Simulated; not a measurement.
# C₂H₁₀OSi₂: a spread of methods and bases, part 2 of 2

Gaussian basis; the settings change from run to run. Earlier steps stand in the parts before.

**7. B97M-V/def2-mTZVP**

Set apart from the defaults: charge +1, multiplicity 2, high accuracy.

Input file in.yaml:

```yaml
crystal:
  periodic: [false, false, false]
  atoms:
    - {symbol: O, position_ang: [-1.575347, 1.267226, -1.187274]}
    - {symbol: Si, position_ang: [-0.754110, -0.073780, -1.685685]}
    - {symbol: C, position_ang: [-0.231314, -1.190407, -0.275048]}
    - {symbol: C, position_ang: [0.921254, -0.683710, 0.600640]}
    - {symbol: Si, position_ang: [0.561829, 0.840916, 1.636423]}
    - {symbol: H, position_ang: [-1.084123, 1.924487, -0.690656]}
    - {symbol: H, position_ang: [-1.694708, -0.801864, -2.572253]}
    - {symbol: H, position_ang: [0.468976, 0.310135, -2.452054]}
    - {symbol: H, position_ang: [0.045859, -2.148530, -0.734652]}
    - {symbol: H, position_ang: [-1.117746, -1.400160, 0.334961]}
    - {symbol: H, position_ang: [1.236836, -1.464404, 1.303072]}
    - {symbol: H, position_ang: [1.802557, -0.465963, -0.013869]}
    - {symbol: H, position_ang: [1.693626, 1.116063, 2.560637]}
    - {symbol: H, position_ang: [-0.685260, 0.667836, 2.427817]}
    - {symbol: H, position_ang: [0.389970, 2.051156, 0.777342]}
basis:
  gaussian: {orbitals: def2-mTZVP}
total_charge: 1
magnetization: {spin_polarized: true, initial_magnetization: 1}
hamiltonian: {xc: {name: B97M-V}}
accuracy: high
output: {forces: true}
```

Started as:

```console
> dft run in.yaml --threads 2 --pin off --events-out ev --progress --plain --max-ram 32768MiB --backend cpu
```

Standard output, shortened:

```text
Functional definition: B97M-V
  name "B97M-V"
  cite "Mardirossian & Head-Gordon, J. Chem. Phys. 142, 074111 (2015) doi:10.1063/1.4907719"
  cite "Becke, J. Chem. Phys. 107, 8554 (1997) doi:10.1063/1.475007"
  cite "Vydrov & Van Voorhis, J. Chem. Phys. 133, 244103 (2010) doi:10.1063/1.3521275"
  # Of w^i u^j: cxij and so on, Table III.
[...]
  gx(w, u) = cx00 + cx01*u + cx02*u^2 + (cx10 + cx11*u)*w
  gss(w, u) = css00 + css02*u^2 + css10*w + (css32*w^3 + css42*w^4)*u^2
  gos(w, u) = cos00 + cos01*u + cos03*u^3 + cos10*w + cos32*w^3*u^2
[...]
      + integral(e_c_pw_mod_opposite_spin*gos(b97_w_opposite, b97_u_opposite)) + vv10(b, c)
2915 factors; integrals over basis functions are off by at most 7.0e-9 eV
[...]
mean field -20027.39472777 eV, -735.9931811897 hartree, gradient 3.9e-8 eV, S^2 0.752941; 6 other end points of the search recorded, 0 dependent functions left out
[...]
Atom 5 at    -1.084123     1.924487    -0.690656 Å, force     0.176612     0.639757     0.118541 eV/Å
Atom 6 at    -1.694708    -0.801864    -2.572253 Å, force     0.022636    -0.003519     0.319683 eV/Å
Atom 7 at     0.468976     0.310135    -2.452054 Å, force     0.231875     0.086702     0.359188 eV/Å
Atom 8 at     0.045859    -2.148530    -0.734652 Å, force    -0.030729     0.320726    -0.757762 eV/Å
Atom 9 at    -1.117746    -1.400160     0.334961 Å, force    -0.013459     0.187009    -0.168767 eV/Å
Atom 10 at     1.236836    -1.464404     1.303072 Å, force    -0.309502    -0.033592     0.443029 eV/Å
Atom 11 at     1.802557    -0.465963    -0.013869 Å, force    -0.117947    -0.183275     0.056534 eV/Å
Atom 12 at     1.693626     1.116063     2.560637 Å, force    -0.079446    -0.024929    -0.157883 eV/Å
Atom 13 at    -0.685260     0.667836     2.427817 Å, force    -0.013493    -0.184745    -0.161774 eV/Å
Atom 14 at     0.389970     2.051156     0.777342 Å, force     0.029295    -0.112998    -0.470578 eV/Å
Dipole moment:     0.265655    -0.332672    -0.045795 e Å
```

It took 92 s on 2 threads of AMD EPYC 7R13, shared host; peak memory 1.5 GiB.

Largest force 3.179 eV/Å, ⟨S²⟩ 0.753.

**8. B2GP-PLYP/STO-3G**

Options: density fitting with def2-universal-jkfit, a grid of angular degree 23.

Edit in.yaml of step 7 so:

```diff
@@ -19,7 +19,4 @@
 basis:
-  gaussian: {orbitals: def2-mTZVP}
-total_charge: 1
-magnetization: {spin_polarized: true, initial_magnetization: 1}
-hamiltonian: {xc: {name: B97M-V}}
-accuracy: high
+  gaussian: {orbitals: STO-3G, fitting: {mean_field: def2-universal-jkfit}, final_grid: {core_spheres: 8, valence_spheres: 7, degree: 23}}
+hamiltonian: {xc: {name: B2GP-PLYP}}
 output: {forces: true}
```

Launched as before.

Standard output, shortened:

```text
Functional definition: B2GP-PLYP
  name "B2GP-PLYP"
  cite "Karton, Tarnopolsky, Lamère, Schatz & Martin, J. Phys. Chem. A 112, 12868 (2008) doi:10.1021/jp801805p"
  cite "Becke, Phys. Rev. A 38, 3098 (1988) doi:10.1103/PhysRevA.38.3098"
  cite "Lee, Yang & Parr, Phys. Rev. B 37, 785 (1988) doi:10.1103/PhysRevB.37.785"
[...]
663 factors; integrals over basis functions are off by at most 7.5e-3 eV
[...]
mean field -19781.56096528 eV, -726.9589570504 hartree, gradient 3.7e-6 eV, S^2 0.000000; 0 other end points of the search recorded, 0 dependent functions left out
13 core orbitals not correlated: weight in the atoms' cores, before any rotation towards them, 1.000 or more for the frozen orbitals, at most 0.000 for the correlated occupied ones
reference -19781.56103455 eV, -726.9589595960 hartree; 16, 16 occupied and 14, 14 virtual orbitals, 663 factors
[...]
Atom 5 at    -1.084123     1.924487    -0.690656 Å, force     1.903276     1.309587     1.210537 eV/Å
Atom 6 at    -1.694708    -0.801864    -2.572253 Å, force     0.721163     0.592803     0.713991 eV/Å
Atom 7 at     0.468976     0.310135    -2.452054 Å, force    -0.947014    -0.404137     0.543881 eV/Å
Atom 8 at     0.045859    -2.148530    -0.734652 Å, force     0.107992    -0.117492     0.105873 eV/Å
Atom 9 at    -1.117746    -1.400160     0.334961 Å, force    -0.005116    -0.054953     0.208045 eV/Å
Atom 10 at     1.236836    -1.464404     1.303072 Å, force    -0.008450    -0.229121    -0.017617 eV/Å
Atom 11 at     1.802557    -0.465963    -0.013869 Å, force     0.076512    -0.069878    -0.182207 eV/Å
Atom 12 at     1.693626     1.116063     2.560637 Å, force    -0.947827    -0.286022    -0.762020 eV/Å
Atom 13 at    -0.685260     0.667836     2.427817 Å, force     1.063759     0.119034    -0.655719 eV/Å
Atom 14 at     0.389970     2.051156     0.777342 Å, force     0.163438    -1.128061     0.738782 eV/Å
Dipole moment:     0.243379    -0.040246     0.112295 e Å
```

Wall time 1.6 s (2 threads of AMD EPYC 7R13, shared host).

Largest force 3.265 eV/Å, dipole 1.30 D.

**9. B3LYP5/cc-pVTZ**

Options: unrestricted orbitals, finite nuclei.

Edit in.yaml of step 8 so:

```diff
@@ -19,4 +19,4 @@
 basis:
-  gaussian: {orbitals: STO-3G, fitting: {mean_field: def2-universal-jkfit}, final_grid: {core_spheres: 8, valence_spheres: 7, degree: 23}}
-hamiltonian: {xc: {name: B2GP-PLYP}}
-output: {forces: true}
+  gaussian: {orbitals: cc-pVTZ, nuclear_model: gaussian}
+magnetization: {spin_polarized: true, initial_magnetization: 0}
+hamiltonian: {xc: {name: B3LYP5}}
```

Started as:

```console
> dft run in.yaml --threads 2 --pin off --events-out ev --progress --plain --max-ram 32768MiB --backend cuda --devices 0, --max-vram 18GiB
```

Standard output, shortened:

```text
Functional definition: B3LYP5
  name "B3LYP5"
  cite "Stephens, Devlin, Chabalowski & Frisch, J. Phys. Chem. 98, 11623 (1994) doi:10.1021/j100096a001"
  cite "Becke, Phys. Rev. A 38, 3098 (1988) doi:10.1103/PhysRevA.38.3098"
  cite "Lee, Yang & Parr, Phys. Rev. B 37, 785 (1988) doi:10.1103/PhysRevB.37.785"
  cite "Vosko, Wilk & Nusair, Can. J. Phys. 58, 1200 (1980) doi:10.1139/p80-159"
[...]
1663 factors; their error is unknown
[...]
mean field -20038.30947873 eV, -736.3942908894 hartree, gradient 3.1e-5 eV, S^2 0.000000; 0 other end points of the search recorded, 0 dependent functions left out
reference -20038.30978708 eV, -736.3943022209 hartree; 29, 29 occupied and 269, 269 virtual orbitals, 1663 factors
Total energy: -20038.30978708 eV, -736.3943022209 hartree
```

Run time: 6 s. Hardware: 1 × H100 (card shared with other runs) with 2 threads of AMD EPYC 7R13, shared host; peak host memory 0.89 GiB.

⟨S²⟩ 0.000.

**10. wB97X-V/cc-pVDZ**

Edit in.yaml of step 9 so:

```diff
@@ -19,4 +19,4 @@
 basis:
-  gaussian: {orbitals: cc-pVTZ, nuclear_model: gaussian}
-magnetization: {spin_polarized: true, initial_magnetization: 0}
-hamiltonian: {xc: {name: B3LYP5}}
+  gaussian: {orbitals: cc-pVDZ}
+hamiltonian: {xc: {name: wB97X-V}}
+output: {forces: true}
```

Started as:

```console
> dft run in.yaml --threads 2 --pin off --events-out ev --progress --plain --max-ram 32768MiB --backend cpu
```

Standard output, shortened:

```text
Functional definition: wB97X-V
  name "wB97X-V"
  cite "Mardirossian & Head-Gordon, Phys. Chem. Chem. Phys. 16, 9904 (2014) doi:10.1039/C3CP54374A"
  cite "Becke, J. Chem. Phys. 107, 8554 (1997) doi:10.1063/1.475007"
  cite "Vydrov & Van Voorhis, J. Chem. Phys. 133, 244103 (2010) doi:10.1063/1.3521275"
[...]
      + integral(e_c_pw_opposite_spin*poly(b97_u_opposite, cos0, cos1)) + vv10(b, c)
1185 factors; integrals over basis functions are off by at most 9.9e-4 eV
429 factors; integrals over basis functions are off by at most 7.6e-6 eV
[...]
mean field -20036.51431438 eV, -736.3283198164 hartree, gradient 2.6e-5 eV, S^2 0.000000; 0 other end points of the search recorded, 0 dependent functions left out
[...]
reference -20036.51431229 eV, -736.3283197395 hartree; 29, 29 occupied and 99, 99 virtual orbitals, 1185 factors
Total energy: -20036.51431229 eV, -736.3283197395 hartree
[...]
Atom 5 at    -1.084123     1.924487    -0.690656 Å, force     0.152430     0.221820     0.141498 eV/Å
Atom 6 at    -1.694708    -0.801864    -2.572253 Å, force    -0.140381    -0.104135    -0.098980 eV/Å
Atom 7 at     0.468976     0.310135    -2.452054 Å, force     0.186282     0.039456    -0.110280 eV/Å
Atom 8 at     0.045859    -2.148530    -0.734652 Å, force     0.077095    -0.278352    -0.129639 eV/Å
Atom 9 at    -1.117746    -1.400160     0.334961 Å, force    -0.276087    -0.071102     0.191007 eV/Å
Atom 10 at     1.236836    -1.464404     1.303072 Å, force     0.098004    -0.230481     0.201181 eV/Å
Atom 11 at     1.802557    -0.465963    -0.013869 Å, force     0.277926     0.059977    -0.192428 eV/Å
Atom 12 at     1.693626     1.116063     2.560637 Å, force     0.156863     0.026930     0.125187 eV/Å
Atom 13 at    -0.685260     0.667836     2.427817 Å, force    -0.178553    -0.033568     0.102787 eV/Å
Atom 14 at     0.389970     2.051156     0.777342 Å, force    -0.021815     0.151757    -0.124150 eV/Å
Dipole moment:     0.290569    -0.150736     0.180866 e Å
```

Wall time 12 s (2 threads of AMD EPYC 7R13, shared host).

Largest force 1.191 eV/Å, dipole 1.80 D.

**11. All runs side by side**

```
              level  charge  multiplicity  geometry  functions  energy (eV)   time
    SPW92/6-31++G**       0             1   relaxed        163   -19940.089  1.9 s
    SVWN5/def2-SVPD       0             1   relaxed        191   -19933.449  2.8 s
B2GP-PLYP/def2-TZVP       0             1   relaxed        227   -20029.426   25 s
     wPBEh/def2-SVP       0             3   relaxed        128   -20014.831   17 s
  B2GP-PLYP/cc-pVTZ       1             2   relaxed        298   -20019.498   39 s
  B97M-V/def2-mTZVP       1             2   relaxed        136   -20027.395   92 s
   B2GP-PLYP/STO-3G       0             1   relaxed         43   -19784.128  1.6 s
     B3LYP5/cc-pVTZ       0             1   relaxed        298   -20038.310    6 s
    wB97X-V/cc-pVDZ       0             1   relaxed        128   -20036.514   12 s
```

**12. What came out**

The summary covers parts 1 to 2.

| quantity | value |
| --- | --- |
| runs | 9 |
| quickest | B2GP-PLYP/STO-3G, 1.6 s |
| slowest | B97M-V/def2-mTZVP, 92 s |
| spread of total energies, same state and geometry | 254.2 eV |
| dipole, same state and geometry | 1.30 to 2.10 D |

**Reading.** Run time spans a factor of 59, from B2GP-PLYP/STO-3G to B97M-V/def2-mTZVP. The jobs differ in tasks and options as well as level. Total energies at one charge and spin differ by 254 eV between levels, so only differences within one level mean anything. At the PBE0-D4/def2-TZVP geometry and in the same state, runs without warnings or point charges leave forces up to 3.27 eV/Å (B2GP-PLYP/STO-3G). At that geometry and state the dipole changes by 62 % between the lowest and highest value.
